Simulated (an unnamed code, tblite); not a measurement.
# The cluster B4F−: spin states and exact exchange, part 3 of 4

Is the singlet the ground state of the cluster B4F−? Other spin states are computed and compared level by level.

unnamed code, Gaussian basis; as each input shows. The steps go on from the part before.

### Step 28. Quintet, PBE0-D4/def2-TZVPD

The input, in.yaml:

```yaml
crystal:
  periodic: [false, false, false]
  atoms:
    - {symbol: B, position_ang: [0.824469, -0.454519, -0.121853]}
    - {symbol: B, position_ang: [-0.845297, -0.337717, -0.380879]}
    - {symbol: B, position_ang: [-1.784036, 0.491774, 0.704758]}
    - {symbol: B, position_ang: [-0.134537, 0.654896, 0.725710]}
    - {symbol: F, position_ang: [1.939399, -0.354445, -0.927737]}
basis:
  gaussian: {orbitals: def2-TZVPD, initial_orbitals: start.molden}
total_charge: -1
magnetization: {spin_polarized: true, initial_magnetization: 4}
hamiltonian: {xc: pbe0, dispersion: d4}
scf: {omitted_lower_state_checks: [starts]}
output: {orbitals: {seedname: orbitals}}
```

Run with:

```sh
$ dft run in.yaml --threads 4 --pin off --events-out ev --progress --plain --max-ram 3916MiB
```

Output (excerpt; [...] marks lines left out):

```text
Functional definition: PBE0
  name "PBE0"
  cite "Adamo & Barone, J. Chem. Phys. 110, 6158 (1999) doi:10.1063/1.478522"
  cite "Perdew, Burke & Ernzerhof, Phys. Rev. Lett. 77, 3865 (1996) doi:10.1103/PhysRevLett.77.3865"
  parent pbe
[...]
857 factors; their error is unknown
[...]
mean field -5412.58029276 eV, -198.9086569801 hartree, gradient 6.3e-5 eV, S^2 6.032033; 0 other end points of the search recorded, 0 dependent functions left out
reference -5412.58033417 eV, -198.9086585020 hartree; 17, 13 occupied and 171, 175 virtual orbitals, 857 factors
Total energy: -5412.67803534 eV, -198.9122489539 hartree
Checks for a lower state left out: starts
```

Run time: 2.7 s. Hardware: 4 threads of Arm Neoverse V1, shared host.

Report: HOMO 0.51 eV, LUMO 1.44 eV (over both spins); ⟨S²⟩ 6.032 (pure: 6.00). Doubts: highest occupied level lies above zero.

### Step 29. Quintet, PBE-D4/def2-TZVPD

in.yaml, as its differences from that of step 28:

```diff
@@ -12,3 +12,3 @@
 magnetization: {spin_polarized: true, initial_magnetization: 4}
-hamiltonian: {xc: pbe0, dispersion: d4}
+hamiltonian: {xc: pbe, dispersion: d4}
 scf: {omitted_lower_state_checks: [starts]}
```

Same command.

Output (excerpt; [...] marks lines left out):

```text
Functional definition: PBE
  name "PBE"
  cite "Perdew, Burke & Ernzerhof, Phys. Rev. Lett. 77, 3865 (1996) doi:10.1103/PhysRevLett.77.3865"
  parent pbe
[...]
857 factors; their error is unknown
[...]
mean field -5412.35002128 eV, -198.9001946595 hartree, gradient 6.0e-5 eV, S^2 6.017417; 0 other end points of the search recorded, 0 dependent functions left out
reference -5412.35007516 eV, -198.9001966395 hartree; 17, 13 occupied and 171, 175 virtual orbitals, 857 factors
Total energy: -5412.46736386 eV, -198.9045069197 hartree
Checks for a lower state left out: starts
```

Run time: 2.3 s. Hardware: 4 threads of Arm Neoverse V1, shared host.

HOMO 1.40 eV, LUMO 0.54 eV (over both spins; with the spin held, an empty level of the minority spin lies below the top filled one); ⟨S²⟩ 6.017 (pure: 6.00). Doubts: highest occupied level lies above zero.

### Step 30. Quintet, r2SCAN-D4/def2-TZVPD

in.yaml, as its differences from that of step 29:

```diff
@@ -12,3 +12,3 @@
 magnetization: {spin_polarized: true, initial_magnetization: 4}
-hamiltonian: {xc: pbe, dispersion: d4}
+hamiltonian: {xc: r2scan, dispersion: d4}
 scf: {omitted_lower_state_checks: [starts]}
```

Launched as before.

Output (excerpt; [...] marks lines left out):

```text
Functional definition: r2SCAN
  name "r2SCAN"
  cite "Furness, Kaplan, Ning, Perdew & Sun, J. Phys. Chem. Lett. 11, 8208 (2020) doi:10.1021/acs.jpclett.0c02405"
  cite "Furness, Kaplan, Ning, Perdew & Sun, J. Phys. Chem. Lett. 11, 9248 (2020) doi:10.1021/acs.jpclett.0c03077"
  parent r2scan
[...]
857 factors; their error is unknown
[...]
mean field -5416.54354971 eV, -199.0543039867 hartree, gradient 2.2e-5 eV, S^2 6.043338; 0 other end points of the search recorded, 0 dependent functions left out
reference -5416.54357981 eV, -199.0543050930 hartree; 17, 13 occupied and 171, 175 virtual orbitals, 857 factors
Total energy: -5416.56913260 eV, -199.0552441408 hartree
Checks for a lower state left out: starts
```

Wall time 4.3 s (4 threads of Arm Neoverse V1, shared host).

HOMO 1.17 eV, LUMO 0.88 eV (over both spins; with the spin held, an empty level of the minority spin lies below the top filled one); ⟨S²⟩ 6.043 (pure: 6.00). Doubts: highest occupied level lies above zero.

### Step 31. Quintet, B97M-V/def2-TZVPD

in.yaml, as its differences from that of step 30:

```diff
@@ -12,3 +12,3 @@
 magnetization: {spin_polarized: true, initial_magnetization: 4}
-hamiltonian: {xc: r2scan, dispersion: d4}
+hamiltonian: {xc: {name: B97M-V}}
 scf: {omitted_lower_state_checks: [starts]}
```

Same command.

Output (excerpt; [...] marks lines left out):

```text
Functional definition: B97M-V
  name "B97M-V"
  cite "Mardirossian & Head-Gordon, J. Chem. Phys. 142, 074111 (2015) doi:10.1063/1.4907719"
  cite "Becke, J. Chem. Phys. 107, 8554 (1997) doi:10.1063/1.475007"
  cite "Vydrov & Van Voorhis, J. Chem. Phys. 133, 244103 (2010) doi:10.1063/1.3521275"
  # Of w^i u^j: cxij and so on, Table III.
[...]
  gx(w, u) = cx00 + cx01*u + cx02*u^2 + (cx10 + cx11*u)*w
[...]
      + integral(e_c_pw_mod_opposite_spin*gos(b97_w_opposite, b97_u_opposite)) + vv10(b, c)
[...]
857 factors; their error is unknown
[...]
mean field -5419.52923650 eV, -199.1640259526 hartree, gradient 8.5e-5 eV, S^2 6.024828; 0 other end points of the search recorded, 0 dependent functions left out
reference -5419.52931406 eV, -199.1640288029 hartree; 17, 13 occupied and 171, 175 virtual orbitals, 857 factors
Total energy: -5419.52931406 eV, -199.1640288029 hartree
Checks for a lower state left out: starts
```

Run time: 7.5 s. Hardware: 4 threads of Arm Neoverse V1, shared host.

HOMO 1.33 eV, LUMO 0.63 eV (over both spins; with the spin held, an empty level of the minority spin lies below the top filled one); ⟨S²⟩ 6.025 (pure: 6.00). Doubts: highest occupied level lies above zero.

### Step 32. Quintet, HSE06-D4/def2-TZVPD

in.yaml, as its differences from that of step 31:

```diff
@@ -12,3 +12,3 @@
 magnetization: {spin_polarized: true, initial_magnetization: 4}
-hamiltonian: {xc: {name: B97M-V}}
+hamiltonian: {xc: hse06, dispersion: d4}
 scf: {omitted_lower_state_checks: [starts]}
```

The command is unchanged.

Output (excerpt; [...] marks lines left out):

```text
Functional definition: HSE06
  name "HSE06"
  cite "Heyd, Scuseria & Ernzerhof, J. Chem. Phys. 118, 8207 (2003) doi:10.1063/1.1564060"
  cite "Krukau, Vydrov, Izmaylov & Scuseria, J. Chem. Phys. 125, 224106 (2006) doi:10.1063/1.2404663"
  cite "Heyd & Scuseria, J. Chem. Phys. 120, 7274 (2004) doi:10.1063/1.1668634"
  cite "Ernzerhof & Perdew, J. Chem. Phys. 109, 3313 (1998) doi:10.1063/1.476928"
[...]
857 factors; their error is unknown
95 factors; integrals over basis functions are off by at most 1.2e-6 eV
[...]
mean field -5412.28857149 eV, -198.8979364211 hartree, gradient 2.6e-5 eV, S^2 6.031004; 0 other end points of the search recorded, 0 dependent functions left out
reference -5412.28862660 eV, -198.8979384465 hartree; 17, 13 occupied and 171, 175 virtual orbitals, 857 factors
Total energy: -5412.37988148 eV, -198.9012920015 hartree
Checks for a lower state left out: starts
```

It took 2.8 s on 4 threads of Arm Neoverse V1, shared host.

Report: HOMO 0.90 eV, LUMO 1.08 eV (over both spins); ⟨S²⟩ 6.031 (pure: 6.00). Doubts: highest occupied level lies above zero.

### Step 33. Quintet, r2SCAN0-D4/def2-TZVPD

in.yaml, as its differences from that of step 32:

```diff
@@ -12,3 +12,3 @@
 magnetization: {spin_polarized: true, initial_magnetization: 4}
-hamiltonian: {xc: hse06, dispersion: d4}
+hamiltonian: {xc: {name: r2SCAN0}, dispersion: d4}
 scf: {omitted_lower_state_checks: [starts]}
```

The command is unchanged.

Output (excerpt; [...] marks lines left out):

```text
Functional definition: r2SCAN0
  name "r2SCAN0"
  cite "Bursch, Neugebauer, Ehlert & Grimme, J. Chem. Phys. 156, 134105 (2022) doi:10.1063/5.0086040"
  cite "Furness, Kaplan, Ning, Perdew & Sun, J. Phys. Chem. Lett. 11, 8208 (2020) doi:10.1021/acs.jpclett.0c02405"
  cite "Furness, Kaplan, Ning, Perdew & Sun, J. Phys. Chem. Lett. 11, 9248 (2020) doi:10.1021/acs.jpclett.0c03077"
  parent r2scan
[...]
857 factors; their error is unknown
[...]
mean field -5415.80394016 eV, -199.0271238371 hartree, gradient 1.8e-5 eV, S^2 6.054881; 0 other end points of the search recorded, 0 dependent functions left out
reference -5415.80396288 eV, -199.0271246720 hartree; 17, 13 occupied and 171, 175 virtual orbitals, 857 factors
Total energy: -5415.83484732 eV, -199.0282596544 hartree
Checks for a lower state left out: starts
```

Run time: 5 s. Hardware: 4 threads of Arm Neoverse V1, shared host.

From the report: HOMO 0.31 eV, LUMO 1.71 eV (over both spins); ⟨S²⟩ 6.055 (pure: 6.00). Doubts: highest occupied level lies above zero.

### Step 34. Quintet, BLYP-D4/def2-TZVPD

in.yaml, as its differences from that of step 33:

```diff
@@ -12,3 +12,3 @@
 magnetization: {spin_polarized: true, initial_magnetization: 4}
-hamiltonian: {xc: {name: r2SCAN0}, dispersion: d4}
+hamiltonian: {xc: {name: BLYP}, dispersion: d4}
 scf: {omitted_lower_state_checks: [starts]}
```

The command is unchanged.

Output (excerpt; [...] marks lines left out):

```text
Functional definition: BLYP
  name "BLYP"
  cite "Becke, Phys. Rev. A 38, 3098 (1988) doi:10.1103/PhysRevA.38.3098"
  cite "Lee, Yang & Parr, Phys. Rev. B 37, 785 (1988) doi:10.1103/PhysRevB.37.785"
[...]
857 factors; their error is unknown
[...]
mean field -5417.51492723 eV, -199.0900014522 hartree, gradient 1.9e-5 eV, S^2 6.013219; 0 other end points of the search recorded, 0 dependent functions left out
reference -5417.51522127 eV, -199.0900122581 hartree; 17, 13 occupied and 171, 175 virtual orbitals, 857 factors
Total energy: -5417.77957672 eV, -199.0997271414 hartree
Checks for a lower state left out: starts
```

Wall time 2.3 s (4 threads of Arm Neoverse V1, shared host).

HOMO 1.64 eV, LUMO 0.47 eV (over both spins; with the spin held, an empty level of the minority spin lies below the top filled one); ⟨S²⟩ 6.013 (pure: 6.00). Doubts: highest occupied level lies above zero.

### Step 35. Quintet, B2PLYP/def2-TZVPD

in.yaml, as its differences from that of step 34:

```diff
@@ -12,4 +12,3 @@
 magnetization: {spin_polarized: true, initial_magnetization: 4}
-hamiltonian: {xc: {name: BLYP}, dispersion: d4}
+hamiltonian: {xc: {name: B2PLYP}}
 scf: {omitted_lower_state_checks: [starts]}
-output: {orbitals: {seedname: orbitals}}
```

The command is unchanged.

Output (excerpt; [...] marks lines left out):

```text
Functional definition: B2PLYP
  name "B2PLYP"
  cite "Grimme, J. Chem. Phys. 124, 034108 (2006) doi:10.1063/1.2148954"
  cite "Becke, Phys. Rev. A 38, 3098 (1988) doi:10.1103/PhysRevA.38.3098"
  cite "Lee, Yang & Parr, Phys. Rev. B 37, 785 (1988) doi:10.1103/PhysRevB.37.785"
[...]
1171 factors; integrals over basis functions are off by at most 1.0e-3 eV
[...]
mean field -5408.94889438 eV, -198.7752055512 hartree, gradient 1.6e-6 eV, S^2 6.050413; 0 other end points of the search recorded, 0 dependent functions left out
5 core orbitals not correlated: weight in the atoms' cores, before any rotation towards them, 1.000 or more for the frozen orbitals, at most 0.000 for the correlated occupied ones
reference -5408.94903938 eV, -198.7752108797 hartree; 12, 8 occupied and 171, 175 virtual orbitals, 1171 factors
second order -20.62475014 eV of doubles, -0.00000000 eV of singles
Total energy: -5414.51772191 eV, -198.9798561884 hartree
Checks for a lower state left out: starts
```

It took 3.9 s on 4 threads of Arm Neoverse V1, shared host.

⟨S²⟩ 6.050 (pure: 6.00).

### Step 36. Quintet, PBE+5HF/def2-TZVPD

in.yaml, as its differences from that of step 35:

```diff
@@ -12,3 +12,4 @@
 magnetization: {spin_polarized: true, initial_magnetization: 4}
-hamiltonian: {xc: {name: B2PLYP}}
+hamiltonian: {xc: {text: "exchange = 0.95*pbe_x + 0.05*exact_x\ncorrelation = pbe_c"}}
 scf: {omitted_lower_state_checks: [starts]}
+output: {orbitals: {seedname: orbitals}}
```

Same command.

Output (excerpt; [...] marks lines left out):

```text
Functional definition: unnamed
[...]
857 factors; their error is unknown
[...]
mean field -5412.38050566 eV, -198.9013149398 hartree, gradient 2.4e-5 eV, S^2 6.020006; 0 other end points of the search recorded, 0 dependent functions left out
reference -5412.38055738 eV, -198.9013168406 hartree; 17, 13 occupied and 171, 175 virtual orbitals, 857 factors
Total energy: -5412.38055738 eV, -198.9013168406 hartree
Checks for a lower state left out: starts
```

Run time: 2.6 s. Hardware: 4 threads of Arm Neoverse V1, shared host.

From the report: HOMO 1.22 eV, LUMO 0.73 eV (over both spins; with the spin held, an empty level of the minority spin lies below the top filled one); ⟨S²⟩ 6.020 (pure: 6.00). Doubts: highest occupied level lies above zero.

### Step 37. Quintet, PBE+10HF/def2-TZVPD

in.yaml, as its differences from that of step 36:

```diff
@@ -12,3 +12,3 @@
 magnetization: {spin_polarized: true, initial_magnetization: 4}
-hamiltonian: {xc: {text: "exchange = 0.95*pbe_x + 0.05*exact_x\ncorrelation = pbe_c"}}
+hamiltonian: {xc: {text: "exchange = 0.90*pbe_x + 0.10*exact_x\ncorrelation = pbe_c"}}
 scf: {omitted_lower_state_checks: [starts]}
```

Same command.

Output (excerpt; [...] marks lines left out):

```text
Functional definition: unnamed
[...]
857 factors; their error is unknown
[...]
mean field -5412.41896738 eV, -198.9027283818 hartree, gradient 2.5e-5 eV, S^2 6.022775; 0 other end points of the search recorded, 0 dependent functions left out
reference -5412.41901674 eV, -198.9027301957 hartree; 17, 13 occupied and 171, 175 virtual orbitals, 857 factors
Total energy: -5412.41901674 eV, -198.9027301957 hartree
Checks for a lower state left out: starts
```

It took 2.5 s on 4 threads of Arm Neoverse V1, shared host.

HOMO 1.05 eV, LUMO 0.91 eV (over both spins; with the spin held, an empty level of the minority spin lies below the top filled one); ⟨S²⟩ 6.023 (pure: 6.00). Doubts: highest occupied level lies above zero.

### Step 38. Quintet, PBE+15HF/def2-TZVPD

in.yaml, as its differences from that of step 37:

```diff
@@ -12,3 +12,3 @@
 magnetization: {spin_polarized: true, initial_magnetization: 4}
-hamiltonian: {xc: {text: "exchange = 0.90*pbe_x + 0.10*exact_x\ncorrelation = pbe_c"}}
+hamiltonian: {xc: {text: "exchange = 0.85*pbe_x + 0.15*exact_x\ncorrelation = pbe_c"}}
 scf: {omitted_lower_state_checks: [starts]}
```

The command is unchanged.

Output (excerpt; [...] marks lines left out):

```text
Functional definition: unnamed
[...]
857 factors; their error is unknown
[...]
mean field -5412.46520929 eV, -198.9044277408 hartree, gradient 1.2e-5 eV, S^2 6.025710; 0 other end points of the search recorded, 0 dependent functions left out
reference -5412.46525611 eV, -198.9044294613 hartree; 17, 13 occupied and 171, 175 virtual orbitals, 857 factors
Total energy: -5412.46525611 eV, -198.9044294613 hartree
Checks for a lower state left out: starts
```

It took 2.5 s on 4 threads of Arm Neoverse V1, shared host.

Report: HOMO 0.87 eV, LUMO 1.09 eV (over both spins); ⟨S²⟩ 6.026 (pure: 6.00). Doubts: highest occupied level lies above zero.

### Step 39. Quintet, PBE+35HF/def2-TZVPD

in.yaml, as its differences from that of step 38:

```diff
@@ -12,3 +12,3 @@
 magnetization: {spin_polarized: true, initial_magnetization: 4}
-hamiltonian: {xc: {text: "exchange = 0.85*pbe_x + 0.15*exact_x\ncorrelation = pbe_c"}}
+hamiltonian: {xc: {text: "exchange = 0.65*pbe_x + 0.35*exact_x\ncorrelation = pbe_c"}}
 scf: {omitted_lower_state_checks: [starts]}
```

The command is unchanged.

Output (excerpt; [...] marks lines left out):

```text
Functional definition: unnamed
[...]
960 factors; their error is unknown
[...]
mean field -5412.72444688 eV, -198.9139545466 hartree, gradient 2.5e-5 eV, S^2 6.038886; 0 other end points of the search recorded, 0 dependent functions left out
reference -5412.72448282 eV, -198.9139558672 hartree; 17, 13 occupied and 171, 175 virtual orbitals, 960 factors
Total energy: -5412.72448282 eV, -198.9139558672 hartree
Checks for a lower state left out: starts
```

Run time: 2.7 s. Hardware: 4 threads of Arm Neoverse V1, shared host.

From the report: HOMO 0.14 eV, LUMO 1.78 eV (over both spins); ⟨S²⟩ 6.039 (pure: 6.00). Doubts: highest occupied level lies above zero.

### Step 40. Quintet, PBE+50HF/def2-TZVPD

in.yaml, as its differences from that of step 39:

```diff
@@ -12,3 +12,3 @@
 magnetization: {spin_polarized: true, initial_magnetization: 4}
-hamiltonian: {xc: {text: "exchange = 0.65*pbe_x + 0.35*exact_x\ncorrelation = pbe_c"}}
+hamiltonian: {xc: {text: "exchange = 0.50*pbe_x + 0.50*exact_x\ncorrelation = pbe_c"}}
 scf: {omitted_lower_state_checks: [starts]}
```

Launched as before.

Output (excerpt; [...] marks lines left out):

```text
Functional definition: unnamed
[...]
1047 factors; their error is unknown
[...]
mean field -5412.99226691 eV, -198.9237967509 hartree, gradient 4.9e-5 eV, S^2 6.049994; 0 other end points of the search recorded, 0 dependent functions left out
reference -5412.99229475 eV, -198.9237977741 hartree; 17, 13 occupied and 171, 175 virtual orbitals, 1047 factors
Total energy: -5412.99229475 eV, -198.9237977741 hartree
Checks for a lower state left out: starts
```

Wall time 2.9 s (4 threads of Arm Neoverse V1, shared host).

HOMO -0.43 eV, LUMO 2.27 eV (over both spins); ⟨S²⟩ 6.050 (pure: 6.00).

[end of part 3 of 4]
